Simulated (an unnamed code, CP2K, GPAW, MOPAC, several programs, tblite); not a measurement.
## What each method gives for OH₃Br (R3m)

A 5-atom cell of OH₃Br (R3m) from a materials database, relaxed with r2SCAN+rVV10 in the unnamed code, was computed with several methods. It is trigonal, R3m (No. 160); a = 5.044 Å, c = 8.612 Å in the conventional setting, 12.65 Å³ an atom. H has 1 O at 1.01 Å and 1 Br at 2.09 Å; Br has 3 H at 2.09 Å; O has 3 H at 1.01 Å. Spin-unpolarised throughout; all numbers are computed.

```xyz
5
Lattice="3.2155 -2.5218 0.1449 3.2155 2.5218 0.1449 -1.4173 0.0000 3.8354" Properties=species:S:1:pos:R:3 pbc="T T T"
H     1.5224    0.0000    1.4453
H     2.1125   -0.8275    2.7516
H     2.1125    0.8275    2.7516
Br   -1.3610    0.0000    3.7965
O     2.2243    0.0000    2.1768
```

Gaps and times are for a single point on this cell; volume and bulk modulus come from each method's own relaxation or energy curve at fixed shape, which is too stiff where a cell has free coordinates or axes. Times are rough, from shared hosts (Arm Neoverse V1), and each method has its own mesh and cell size. A double dagger marks a value from a curve with shape and coordinates held. PM6 (MOPAC), PM7 (MOPAC), GFN1-xTB (tblite), GFN2-xTB (tblite) treat a cluster of cells at its zone centre, which samples few k points: where these miss a band edge, the gap comes out too large for that reason alone. Gaps from k meshes are read at a limited set of points (mesh, symmetry points, PBE's band edges), so each method's own least gap may be somewhat smaller. xTB and the PM methods were fitted mostly to molecules, and can miss a solid's gap by electronvolts. Minimal bases can be far off for gaps. Curves at held shape can't give the bulk modulus of a layered or molecular crystal, so none is listed. GLLB-SC's gap includes the derivative discontinuity. d marks a direct gap, i an indirect one (no mark: not told apart), a dash a value that wasn't computed or didn't pass its checks.

```tsv
method	kind	gap (eV)	own volume (Å³/atom)	bulk modulus (GPa)	atoms computed	processor time
GFN1-xTB (tblite)	tight binding	3.81	–	–	60	–
light PBE (260 eV, its own mesh)	light plane-wave	4.39 d	–	–	5	1.9 s
PM6 (MOPAC)	semi-empirical	10.55	–	–	60	–
PM7 (MOPAC)	semi-empirical	10.27	12.87‡	–	60	–
GFN2-xTB (tblite)	tight binding	7.45	12.48‡	–	60	–
PBE	semilocal	4.41 d	–	–	5	8 s
PBE/SZV (CP2K)	small basis	8.08 d	–	–	5	–
GLLB-SC (GPAW)	model potential	7.72	–	–	5	–
PBE/DZVP (CP2K)	small basis	6.26 d	13.16‡	–	5	–
r2SCAN	semilocal	5.00 d	–	–	5	18 s
```

Against r2SCAN (5.00 eV) the nearest gap at the points sampled is that of PBE (-0.59 eV) and the farthest that of PM6 (MOPAC) (+5.55 eV). r2SCAN is only a yardstick of convenience: semilocal gaps usually lie below measured ones, which GLLB-SC and hybrids aim to mend.

Spin-orbit coupling is left out.
